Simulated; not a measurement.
# IrOsRu: a relaxation, part 2 of 2

The task: find the equilibrium cell of IrOsRu.

DFT PBEsol, scalar-relativistic, plane waves, PAW. Earlier steps stand in the parts before.

## (4) Full relaxation

input.yaml

```yaml
crystal:
  lattice:
    - [2.6933124594, 0.0, 0.0]
    - [-1.3466562297, 2.3324770102, 0.0]
    - [0.0, 0.0, 6.5833616261]
  atoms:
    - { symbol: Ru, position: [0.3333333333, 0.6666666667, 0.6623570851] }
    - { symbol: Os, position: [0.6666666667, 0.3333333333, 0.3373762648] }
    - { symbol: Ir, position: [0.0, 0.0, 0.0002666501] }
basis:
  ecutwfc: 420
kpoints:
  mp_grid: { grid: [18, 18, 6] }
hamiltonian:
  xc: pbesol
scf:
  occupations: { method: gaussian, width: 0.1 }
output:
  forces: true
  stress: true
  eigenvalues: true
relax:
  adjacent_minimum: "off"
  f_tol: 0.005
  max_steps: 80
  cell: { stress_tol: 0.05 }
```

Output:

```text
Warning: RAYON_NUM_THREADS=1 ignored (pool sized by the plan → 1); use --threads N
Engine: dft, aarch64-unknown-linux-gnu
Pseudopotentials: kind: paw
Pseudopotential: Ru, paw, valence charge 16, recommended cutoff 420 eV (normal), Ru.paw
Pseudopotential: Os, paw, valence charge 16, recommended cutoff 420 eV (normal), Os.paw
Pseudopotential: Ir, paw, valence charge 17, recommended cutoff 420 eV (normal), Ir.paw
Functional definition: PBEsol
  exchange = pbesol_x
  correlation = pbesol_c
Crystal: 3 atoms, lattice volume = 41.357 Å³
Basis set: ecut = 420 eV, 845 PW (Γ), exchange–correlation on 40×40×90 points (8 copies of the dense FFT grid, shifted against one another)
Bands: 30, of which v1, the nominal top of the filled ones, is band 25 counted from 1 (24 counted from 0)
Symmetry: 6 space group operations
Space group: P3m1 (ITA 156), of the structure as read, at distance tolerance 3.5e-5 Å
k-points: 202 of 1944 (time reversal used)
Non-local potential: Ru, projectors of the file, l = 0: 3, l = 1: 2, l = 2: 2, l = 3: 1
Non-local potential: Os, projectors of the file, l = 0: 3, l = 1: 2, l = 2: 2, l = 3: 1
Non-local potential: Ir, projectors of the file, l = 0: 3, l = 1: 2, l = 2: 2, l = 3: 1
PAW form: soft (Blöchl's): semilocal exchange-correlation on the pseudo side does not see the compensation charge
PAW frozen core: Ru, regenerated for the run's functional, and the local potential with it (the file was generated under x = pbe(κ = 0.804, μ = 0.2195149727645171), c = pbe(β = 0.06672455060314922))
PAW frozen core: Os, regenerated for the run's functional, and the local potential with it (the file was generated under x = pbe(κ = 0.804, μ = 0.2195149727645171), c = pbe(β = 0.06672455060314922))
PAW frozen core: Ir, regenerated for the run's functional, and the local potential with it (the file was generated under x = pbe(κ = 0.804, μ = 0.2195149727645171), c = pbe(β = 0.06672455060314922))
PAW one-centre angular grid: Ru, 590 points (default); XC on 64 Gauss nodes
PAW one-centre angular grid: Os, 590 points (default); XC on 64 Gauss nodes
PAW one-centre angular grid: Ir, 590 points (default); XC on 64 Gauss nodes
Initial density: superposition of atomic densities (neutral atoms: chi_scale 0, normalization atom), corrected by the library's trained network
Initial wavefunctions: pseudopotential atomic-orbital guess
Functional: x = pbesol(κ = 0.804, μ = 0.12345679012345678), c = pbesol(β = 0.046)
SCF iter   1: F=—  HF=-28866.496143 eV  |F-HF|=—  |Δ(HF+E_count)|=         —  Δρ=1.05e-2  dr2=7.29e-2  ethr=1.77e-3  ⟨swp⟩=4.8  Hψ=20698  notcnv=0
preconditioner: auto → Kerker (q_TF=auto, 2.807 Å⁻¹)  [metal: Δε(μ)=0.010 eV  Ē_g=6.472 eV  σ=0.100 eV  W_gap=0.05  n_scr=10 (ndim 8)  ℏωp=28.9 eV  f_vac=0.000  D(μ)=2.54/eV (n_scr^D=36)]
SCF iter   2: F=—  HF=-28866.493437 eV  |F-HF|=—  |Δ(HF+E_count)|=   2.71e-3  Δρ=4.97e-3  dr2=1.79e-2  ethr=1.49e-4  ⟨swp⟩=1.0  Hψ=7676  notcnv=0
SCF iter   3: F=—  HF=-28866.492508 eV  |F-HF|=—  |Δ(HF+E_count)|=   9.29e-4  Δρ=6.04e-4  dr2=4.03e-4  ethr=3.64e-5  ⟨swp⟩=1.0  Hψ=5918  notcnv=0
SCF iter   4: F=—  HF=-28866.492481 eV  |F-HF|=—  |Δ(HF+E_count)|=   2.72e-5  Δρ=1.30e-4  dr2=1.30e-5  ethr=8.23e-7  ⟨swp⟩=2.3  Hψ=9839  notcnv=0
SCF iter   5: F=—  HF=-28866.492481 eV  |F-HF|=—  |Δ(HF+E_count)|=   3.31e-8  Δρ=6.62e-5  dr2=7.55e-6  ethr=2.66e-8  ⟨swp⟩=2.0  Hψ=10468  notcnv=0
SCF iter   6: F=-28866.492480 eV  HF=-28866.492480 eV  |F-HF|=9.05e-9  |Δ(HF+E_count)|=   5.04e-7  Δρ=1.50e-5  dr2=4.72e-8  ethr=2.04e-10  ⟨swp⟩=5.9  Hψ=25735  notcnv=0
SCF 1 converged in 6 iterations: F = -28866.492480 eV  dr2 = 4.72e-8
relax step   1: F+E_penalty+E_count = -28866.49248022 eV  Δ(F+E_penalty+E_count) = +0.000e0 eV  max|allowed force component| = 1.282e-1 eV/Å  Δτ_max = 0.0000 Å  P = -0.142 GPa  Ω = 41.357 Å³  (6 SCF iters, dr2 threshold 1.00e-7 eV, accepted)
Crystal: 3 atoms, lattice volume = 41.342 Å³
Initial density: handed on by an earlier stage of this run
Initial wavefunctions: those handed on with the density
iter 1 solved again at ethr=1.51e-6 eV; its pass at ethr=3.10e-3 eV (dr2=7.40e-4 eV) is discarded
SCF iter   1: F=—  HF=-28866.491999 eV  |F-HF|=—  |Δ(HF+E_count)|=         —  Δρ=1.29e-3  dr2=7.26e-4  ethr=1.51e-6  ⟨swp⟩=2.1  Hψ=32053  notcnv=0
preconditioner: auto → Kerker (q_TF=auto, 2.807 Å⁻¹)  [metal: Δε(μ)=0.003 eV  Ē_g=6.464 eV  σ=0.100 eV  W_gap=0.02  n_scr=10 (ndim 8)  ℏωp=28.9 eV  f_vac=0.000  D(μ)=2.53/eV (n_scr^D=36)]
SCF iter   2: F=—  HF=-28866.491909 eV  |F-HF|=—  |Δ(HF+E_count)|=   9.09e-5  Δρ=7.27e-4  dr2=2.68e-4  ethr=1.48e-6  ⟨swp⟩=1.0  Hψ=6060  notcnv=0
SCF iter   3: F=—  HF=-28866.491852 eV  |F-HF|=—  |Δ(HF+E_count)|=   5.64e-5  Δρ=1.11e-4  dr2=1.41e-5  ethr=5.47e-7  ⟨swp⟩=2.1  Hψ=8091  notcnv=0
SCF iter   4: F=—  HF=-28866.491850 eV  |F-HF|=—  |Δ(HF+E_count)|=   1.92e-6  Δρ=1.80e-5  dr2=3.52e-7  ethr=2.88e-8  ⟨swp⟩=2.3  Hψ=8426  notcnv=0
iter 5 did not close the SCF: its close was put off for the readings that it lacked (scf_convergence_deferred on its scf_iter line)
SCF iter   5: F=-28866.491850 eV  HF=-28866.491850 eV  |F-HF|=2.51e-8  |Δ(HF+E_count)|=   3.70e-8  Δρ=4.29e-6  dr2=2.87e-8  ethr=7.19e-10  ⟨swp⟩=1.9  Hψ=7582  notcnv=0
SCF iter   6: F=-28866.491850 eV  HF=-28866.491850 eV  |F-HF|=1.36e-9  |Δ(HF+E_count)|=   3.04e-9  Δρ=1.27e-6  dr2=1.60e-9  ethr=5.87e-11  ⟨swp⟩=2.0  Hψ=17412  notcnv=0
SCF 2 converged in 6 iterations: F = -28866.491850 eV  dr2 = 1.60e-9
relax step   2: F+E_penalty+E_count = -28866.49185020 eV  Δ(F+E_penalty+E_count) = +6.300e-4 eV  max|allowed force component| = 8.276e-2 eV/Å  Δτ_max = 0.0088 Å  P = +0.163 GPa  Ω = 41.342 Å³  energy of the carried Pulay correction = +6.111e-6 eV  (6 SCF iters, dr2 threshold 3.00e-7 eV, rejected (line search))
Crystal: 3 atoms, lattice volume = 41.329 Å³
iter 1 solved again at ethr=4.51e-7 eV; its pass at ethr=3.10e-3 eV (dr2=2.21e-4 eV) is discarded
SCF iter   1: F=—  HF=-28866.493877 eV  |F-HF|=—  |Δ(HF+E_count)|=         —  Δρ=6.42e-4  dr2=2.64e-4  ethr=4.51e-7  ⟨swp⟩=3.0  Hψ=28059  notcnv=0
preconditioner: auto → Kerker (q_TF=auto, 2.807 Å⁻¹)  [metal: Δε(μ)=0.005 eV  Ē_g=6.467 eV  σ=0.100 eV  W_gap=0.03  n_scr=10 (ndim 8)  ℏωp=28.9 eV  f_vac=0.000  D(μ)=2.58/eV (n_scr^D=36)]
SCF iter   2: F=—  HF=-28866.493852 eV  |F-HF|=—  |Δ(HF+E_count)|=   2.48e-5  Δρ=3.51e-4  dr2=8.90e-5  ethr=4.51e-7  ⟨swp⟩=1.0  Hψ=6060  notcnv=0
SCF iter   3: F=—  HF=-28866.493827 eV  |F-HF|=—  |Δ(HF+E_count)|=   2.47e-5  Δρ=5.26e-5  dr2=2.30e-6  ethr=1.82e-7  ⟨swp⟩=1.0  Hψ=6065  notcnv=0
SCF iter   4: F=—  HF=-28866.493827 eV  |F-HF|=—  |Δ(HF+E_count)|=   5.26e-8  Δρ=1.03e-5  dr2=1.39e-7  ethr=4.70e-9  ⟨swp⟩=2.3  Hψ=9543  notcnv=0
SCF iter   5: F=—  HF=-28866.493827 eV  |F-HF|=—  |Δ(HF+E_count)|=   1.57e-8  Δρ=2.98e-6  dr2=5.95e-9  ethr=2.83e-10  ⟨swp⟩=2.1  Hψ=8297  notcnv=0
SCF iter   6: F=—  HF=-28866.493827 eV  |F-HF|=—  |Δ(HF+E_count)|=   1.29e-9  Δρ=8.15e-7  dr2=1.21e-9  ethr=1.21e-11  ⟨swp⟩=2.5  Hψ=9067  notcnv=0
SCF iter   7: F=-28866.493827 eV  HF=-28866.493827 eV  |F-HF|=1.09e-11  |Δ(HF+E_count)|=  9.46e-11  Δρ=1.45e-7  dr2=1.75e-11  ethr=1.00e-12  ⟨swp⟩=5.0  Hψ=29821  notcnv=0
SCF 3 converged in 7 iterations: F = -28866.493827 eV  dr2 = 1.75e-11
relax step   3: F+E_penalty+E_count = -28866.49382746 eV  Δ(F+E_penalty+E_count) = -1.347e-3 eV  max|allowed force component| = 3.217e-2 eV/Å  Δτ_max = 0.0062 Å  P = +0.219 GPa  Ω = 41.329 Å³  energy of the carried Pulay correction = +1.134e-5 eV  (7 SCF iters, accepted)
Crystal: 3 atoms, lattice volume = 41.365 Å³
iter 1 solved again at ethr=8.97e-8 eV; its pass at ethr=3.10e-3 eV (dr2=4.40e-5 eV) is discarded
SCF iter   1: F=—  HF=-28866.493874 eV  |F-HF|=—  |Δ(HF+E_count)|=         —  Δρ=2.38e-4  dr2=4.53e-5  ethr=8.97e-8  ⟨swp⟩=2.0  Hψ=26174  notcnv=0
preconditioner: auto → Kerker (q_TF=auto, 2.806 Å⁻¹)  [metal: Δε(μ)=0.002 eV  Ē_g=6.460 eV  σ=0.100 eV  W_gap=0.01  n_scr=10 (ndim 8)  ℏωp=28.9 eV  f_vac=0.000  D(μ)=2.57/eV (n_scr^D=36)]
SCF iter   2: F=—  HF=-28866.493861 eV  |F-HF|=—  |Δ(HF+E_count)|=   1.36e-5  Δρ=1.28e-4  dr2=1.49e-5  ethr=8.97e-8  ⟨swp⟩=1.0  Hψ=6060  notcnv=0
SCF iter   3: F=—  HF=-28866.493859 eV  |F-HF|=—  |Δ(HF+E_count)|=   2.07e-6  Δρ=2.04e-5  dr2=7.76e-7  ethr=3.05e-8  ⟨swp⟩=1.0  Hψ=6069  notcnv=0
iter 4 did not close the SCF: its close was put off for the readings that it lacked (scf_convergence_deferred on its scf_iter line)
SCF iter   4: F=-28866.493858 eV  HF=-28866.493858 eV  |F-HF|=4.72e-8  |Δ(HF+E_count)|=   1.79e-7  Δρ=6.24e-6  dr2=5.29e-8  ethr=1.58e-9  ⟨swp⟩=1.7  Hψ=6701  notcnv=0
iter 5 did not close the SCF: its close was put off for the readings that it lacked (scf_convergence_deferred on its scf_iter line)
SCF iter   5: F=-28866.493858 eV  HF=-28866.493858 eV  |F-HF|=9.39e-10  |Δ(HF+E_count)|=   7.84e-9  Δρ=1.85e-6  dr2=1.46e-9  ethr=1.08e-10  ⟨swp⟩=2.0  Hψ=8131  notcnv=0
SCF iter   6: F=-28866.493858 eV  HF=-28866.493858 eV  |F-HF|=2.00e-10  |Δ(HF+E_count)|=  3.06e-10  Δρ=4.91e-7  dr2=2.41e-10  ethr=2.98e-12  ⟨swp⟩=1.2  Hψ=17178  notcnv=0
SCF 4 converged in 6 iterations: F = -28866.493858 eV  dr2 = 2.41e-10
relax step   4: F+E_penalty+E_count = -28866.49385834 eV  Δ(F+E_penalty+E_count) = -3.088e-5 eV  max|allowed force component| = 9.347e-3 eV/Å  Δτ_max = 0.0014 Å  P = -0.141 GPa  Ω = 41.365 Å³  energy of the carried Pulay correction = -2.983e-6 eV  (6 SCF iters, dr2 threshold 3.00e-7 eV, accepted)
Crystal: 3 atoms, lattice volume = 41.350 Å³
iter 1 solved again at ethr=1.15e-8 eV; its pass at ethr=3.10e-3 eV (dr2=5.65e-6 eV) is discarded
SCF iter   1: F=—  HF=-28866.493889 eV  |F-HF|=—  |Δ(HF+E_count)|=         —  Δρ=7.33e-5  dr2=5.88e-6  ethr=1.15e-8  ⟨swp⟩=2.0  Hψ=26170  notcnv=0
preconditioner: auto → Kerker (q_TF=auto, 2.807 Å⁻¹)  [metal: Δε(μ)=0.003 eV  Ē_g=6.463 eV  σ=0.100 eV  W_gap=0.02  n_scr=10 (ndim 8)  ℏωp=28.9 eV  f_vac=0.000  D(μ)=2.57/eV (n_scr^D=36)]
SCF iter   2: F=—  HF=-28866.493878 eV  |F-HF|=—  |Δ(HF+E_count)|=   1.04e-5  Δρ=3.84e-5  dr2=1.90e-6  ethr=1.15e-8  ⟨swp⟩=1.0  Hψ=6060  notcnv=0
iter 3 did not close the SCF: its close was put off for the readings that it lacked (scf_convergence_deferred on its scf_iter line)
SCF iter   3: F=-28866.493878 eV  HF=-28866.493878 eV  |F-HF|=6.75e-8  |Δ(HF+E_count)|=   1.83e-7  Δρ=5.99e-6  dr2=7.39e-8  ethr=3.88e-9  ⟨swp⟩=1.0  Hψ=6060  notcnv=0
iter 4 did not close the SCF: its close was put off for the readings that it lacked (scf_convergence_deferred on its scf_iter line)
SCF iter   4: F=-28866.493878 eV  HF=-28866.493878 eV  |F-HF|=3.81e-9  |Δ(HF+E_count)|=   1.36e-8  Δρ=1.67e-6  dr2=4.27e-9  ethr=1.51e-10  ⟨swp⟩=1.2  Hψ=6120  notcnv=0
iter 5 did not close the SCF: its close was put off for the readings that it lacked (scf_convergence_deferred on its scf_iter line)
SCF iter   5: F=-28866.493878 eV  HF=-28866.493878 eV  |F-HF|=6.55e-11  |Δ(HF+E_count)|=  7.42e-10  Δρ=4.73e-7  dr2=9.95e-11  ethr=8.72e-12  ⟨swp⟩=2.0  Hψ=8178  notcnv=0
SCF iter   6: F=-28866.493878 eV  HF=-28866.493878 eV  |F-HF|=1.46e-11  |Δ(HF+E_count)|=  2.91e-11  Δρ=1.12e-7  dr2=1.95e-11  ethr=1.00e-12  ⟨swp⟩=1.4  Hψ=14022  notcnv=0
SCF 5 converged in 6 iterations: F = -28866.493878 eV  dr2 = 1.95e-11
relax step   5: F+E_penalty+E_count = -28866.49387816 eV  Δ(F+E_penalty+E_count) = -1.982e-5 eV  max|allowed force component| = 2.422e-4 eV/Å  Δτ_max = 0.0003 Å  P = +0.001 GPa  Ω = 41.350 Å³  energy of the carried Pulay correction = +2.887e-6 eV  (6 SCF iters, dr2 threshold 1.85e-7 eV, accepted)
Basis set: ecut = 420 eV, 845 PW (Γ), exchange–correlation on 36×36×90 points (8 copies of the dense FFT grid, shifted against one another)
Initial wavefunctions: pseudopotential atomic-orbital guess (no wavefunctions were taken with the density)
iter 1 solved again at ethr=2.38e-8 eV; its pass at ethr=3.10e-3 eV (dr2=1.17e-5 eV) is discarded
SCF iter   1: F=—  HF=-28866.493889 eV  |F-HF|=—  |Δ(HF+E_count)|=         —  Δρ=7.14e-6  dr2=3.11e-9  ethr=2.38e-8  ⟨swp⟩=3.2  Hψ=38940  notcnv=0
preconditioner: auto → Kerker (q_TF=auto, 2.807 Å⁻¹)  [metal: Δε(μ)=0.003 eV  Ē_g=6.463 eV  σ=0.100 eV  W_gap=0.02  n_scr=10 (ndim 8)  ℏωp=28.9 eV  f_vac=0.000  D(μ)=2.58/eV (n_scr^D=36)]
SCF iter   2: F=—  HF=-28866.493877 eV  |F-HF|=—  |Δ(HF+E_count)|=   1.27e-5  Δρ=3.56e-6  dr2=7.34e-10  ethr=6.34e-12  ⟨swp⟩=3.0  Hψ=13346  notcnv=0
iter 3 did not close the SCF: its close was put off for the readings that it lacked (scf_convergence_deferred on its scf_iter line)
SCF iter   3: F=-28866.493877 eV  HF=-28866.493877 eV  |F-HF|=7.28e-12  |Δ(HF+E_count)|=  2.11e-10  Δρ=4.13e-7  dr2=2.18e-11  ethr=1.50e-12  ⟨swp⟩=2.2  Hψ=11083  notcnv=0
iter 4 did not close the SCF: its close was put off for the readings that it lacked (scf_convergence_deferred on its scf_iter line)
SCF iter   4: F=-28866.493877 eV  HF=-28866.493877 eV  |F-HF|=0.00e0  |Δ(HF+E_count)|=  7.28e-12  Δρ=1.41e-7  dr2=3.28e-12  ethr=1.00e-12  ⟨swp⟩=1.0  Hψ=6060  notcnv=0
iter 5 did not close the SCF: its close was put off for the readings that it lacked (scf_convergence_deferred on its scf_iter line)
SCF iter   5: F=-28866.493877 eV  HF=-28866.493877 eV  |F-HF|=3.64e-12  |Δ(HF+E_count)|=  7.28e-12  Δρ=1.25e-8  dr2=1.28e-13  ethr=1.00e-12  ⟨swp⟩=1.0  Hψ=6060  notcnv=0
iter 6 did not close the SCF: its close was put off for the readings that it lacked (scf_convergence_deferred on its scf_iter line)
SCF iter   6: F=-28866.493877 eV  HF=-28866.493877 eV  |F-HF|=0.00e0  |Δ(HF+E_count)|=  7.28e-12  Δρ=3.17e-9  dr2=1.44e-14  ethr=1.00e-12  ⟨swp⟩=1.0  Hψ=6060  notcnv=0
SCF iter   7: F=-28866.493877 eV  HF=-28866.493877 eV  |F-HF|=0.00e0  |Δ(HF+E_count)|=    0.00e0  Δρ=1.06e-9  dr2=5.46e-16  ethr=1.00e-12  ⟨swp⟩=2.1  Hψ=17528  notcnv=0
SCF 6 converged in 7 iterations: F = -28866.493877 eV  dr2 = 5.46e-16
relax step   6: F+E_penalty+E_count = -28866.49387663 eV  Δ(F+E_penalty+E_count) = +1.528e-6 eV  max|allowed force component| = 2.428e-4 eV/Å  Δτ_max = 0.0000 Å  P = +0.001 GPa  Ω = 41.350 Å³  stress off target by 2.17e-3 GPa  SCF on the basis re-selected at this cell (its energy is not comparable with the rows above)  (7 SCF iters)
basis re-selected at this cell: Δ(F+E_penalty+E_count) = +1.528e-6 eV, ΔP = +0.000 GPa vs the last step (what re-selecting the basis moved, of the pressure what is left beyond the Pulay correction that the steps carried, after the strain that the cell walked since its last selection, with what the two solves' SCF thresholds leave and, on support functions, any second-order correction that the steps lacked; it is no measure of the basis error at this ecutwfc). The dense FFT grid was sized anew with the basis: this SCF ran on 18×18×45 points, the steps before it on 20×20×45, so part of this shift can come from that change (see relax.cell in the input reference). This SCF's stress stands 2.17e-3 GPa from its target on what of the cell is left free (relax.cell.stress_tol is 5.00e-2 GPa) and its largest allowed force component is 2.43e-4 eV/Å (relax.f_tol is 5.00e-3 eV/Å): within both
SCF converged after 7 iterations
Free energy (F): -28866.493877 eV
Harris-Foulkes:  -28866.493877 eV  (|F-HF|=0.00e0)
Internal energy: -28866.481001 eV  (E = F + TS)
E sigma→0 (E₀):  -28866.487439 eV
Entropy (-TS):   -0.012875 eV (-4.292 meV/atom)
Fermi energy:    25.177385 eV
--- Per-component energies (eV) ---
  E_band       = -196.106656
  E_kinetic    = 1700.405140
  E_local      = -3086.173648  (includes V_loc(G=0)·N_el)
  E_nonlocal   = 422.086689
  E_hartree    = 1129.769450
  E_xc         = -721.869543
  E_vxc        = -823.028008  (∫ρ·V_xc dr)
  E_paw        = -21368.095435  (= ΣΔE_a)
  E_vpaw       = -668.935504  (= ΣTr[D̂ρ^β])
  E_aug_tail   = -0.000225  (compensation charges beyond the density's cutoff)
  E_ewald      = -6943.369943
  E_core_change = 0.766514  (= ΣΔE_core)
  E_smearing   = -0.012875  (= −TS)
  E_closure    = 0.000000  (closes the sum)
  Σ components = -28866.493877   (vs F -28866.493877, Δ=0.00e0)
--- Forces (eV/Å), atoms counted from 1 ---
  atom   1  Ru     0.00000000    -0.00000000    -0.00024276
  atom   2  Os     0.00000000     0.00000000     0.00014101
  atom   3  Ir     0.00000000    -0.00000000     0.00010175
  max |Σ_I F_I| component: 6.88e-9 eV/Å
--- Stress (GPa, compression-positive) ---
        0.002172       0.000000       0.000000
        0.000000       0.002172       0.000000
        0.000000       0.000000      -0.000593
  P = ⅓ Tr σ = 0.0013 GPa (0.013 kbar)
--- Band table (eV; the first three rows and the last of 202) ---
  k-point 0: bands = ["-67.5326", "-61.3419", "-47.8202", "-24.3964", "-24.0624", "-24.0624", "-20.8319", "-20.3080", "-20.3080", "-17.8424", "-17.3845", "-17.3845", "14.7514", "17.0830", "18.6137", "21.6243", "21.6243", "21.7824", "22.1274", "22.1274", "22.3911", "22.4796", "22.4796", "22.7450", "24.7124", "24.7124", "25.3851", "25.3851", "26.2118", "26.2118"]
  k-point 1: bands = ["-67.5326", "-61.3419", "-47.8202", "-24.3968", "-24.0624", "-24.0624", "-20.8303", "-20.3079", "-20.3079", "-17.8438", "-17.3845", "-17.3845", "14.8631", "16.9760", "18.5378", "21.4197", "21.6212", "21.6212", "22.1036", "22.1326", "22.1326", "22.5415", "22.5415", "23.6371", "24.6265", "24.6265", "25.1479", "25.1479", "26.4937", "26.4937"]
  k-point 2: bands = ["-67.5326", "-61.3419", "-47.8202", "-24.3977", "-24.0624", "-24.0624", "-20.8272", "-20.3079", "-20.3079", "-17.8465", "-17.3845", "-17.3845", "15.1484", "16.6834", "18.3761", "21.1022", "21.6037", "21.6037", "21.9327", "22.1947", "22.1947", "22.6309", "22.6309", "24.4118", "24.4118", "24.6815", "24.9052", "24.9052", "26.8632", "26.8632"]
  k-point 201: bands = ["-67.4761", "-61.2602", "-47.6902", "-24.5340", "-24.5321", "-24.2812", "-20.9323", "-20.9210", "-20.6792", "-17.9338", "-17.9265", "-17.7421", "19.6399", "19.7833", "19.8906", "20.0782", "20.0869", "20.1308", "21.3355", "21.5702", "21.7548", "23.8275", "23.8445", "24.3635", "26.3666", "26.6185", "26.9874", "32.3466", "32.5548", "32.7953"]
--- Relaxed structure (5 steps of the walk, 4 accepted, 1 SCFs on fresh bases) ---
  F+E_penalty+E_count = -28866.49387663 eV   max|allowed force component| = 2.428e-4 eV/Å   (the final SCF, on the basis selected at the relaxed cell)
  cell:  # Å, volume = 41.3500 Å³
    - [2.6895871591636396, -2.757276077047113e-19, 1.599946060890988e-33]
    - [-1.3447935795818198, 2.329250805528132, 4.396004219866154e-33]
    - [3.910806361983453e-33, 1.4665523857437945e-32, 6.600453127094779]
  atoms:
    - { symbol: Ru, position: [0.33333333333333337, 0.6666666666666667, 0.6616614773487016] }
    - { symbol: Os, position: [0.6666666666666667, 0.33333333333333337, 0.33814736064511336] }
    - { symbol: Ir, position: [-1.6771324329875685e-35, -5.734038725479072e-36, 0.0001911620061850041] }
```

It took 2.4 min on 1 thread of an Arm CPU, shared host; peak memory 0.48 GiB.

Relaxation path:

```csv
step,E - E(step 1) (eV/cell),largest force component (eV/Å),pressure (GPa),volume (Å³)
1,0.0000,0.1282,-0.14,41.36
2,0.0006,0.0828,0.16,41.34
3,-0.0013,0.0322,0.22,41.33
4,-0.0014,0.0093,-0.14,41.36
5,-0.0014,0.0002,0.00,41.35
6,-0.0014,0.0002,0.00,41.35
```

Step 1 is the start. Step 6 repeats the geometry before it on a plane-wave basis chosen anew for that cell, so its energy need not be comparable with the rows above. The walk judges its steps with a correction for the finite basis (Pulay term) that this column leaves out, so accepted steps can climb here and lower ones be refused.

|  | before | after | change |
| --- | --- | --- | --- |
| a (Å) | 2.693 | 2.690 | -0.1 % |
| b (Å) | 2.693 | 2.690 | -0.1 % |
| c (Å) | 6.583 | 6.600 | +0.3 % |
| volume (Å³/atom) | 13.79 | 13.78 | 0.0 % |
| shortest distance (Å) | 2.645 | 2.640 | -0.2 % |
| space group (0.01 Å) | P3m1 | P3m1 | same |

The run keeps the 6 symmetry operations of the start, so it could not have lowered the symmetry.

## (5) What came out

This closing draws on all 2 parts. Changes of volume or cell count from the first structure of part 1.

| quantity | value |
| --- | --- |
| relaxed cell | a = 2.690 Å, b = 2.690 Å, c = 6.600 Å, α = 90.00°, β = 90.00°, γ = 120.00° |
| space group (0.01 Å) | P3m1 (No. 156) |
| volume | 13.78 Å³/atom |
| formation energy (elements from runs with the same settings, not shown) | +0.04 eV/atom |
| gap on the mesh | none (metal) |

The cell shrank by 3.8 % in volume on relaxing. The runs treat Ir, Os without spin-orbit coupling.
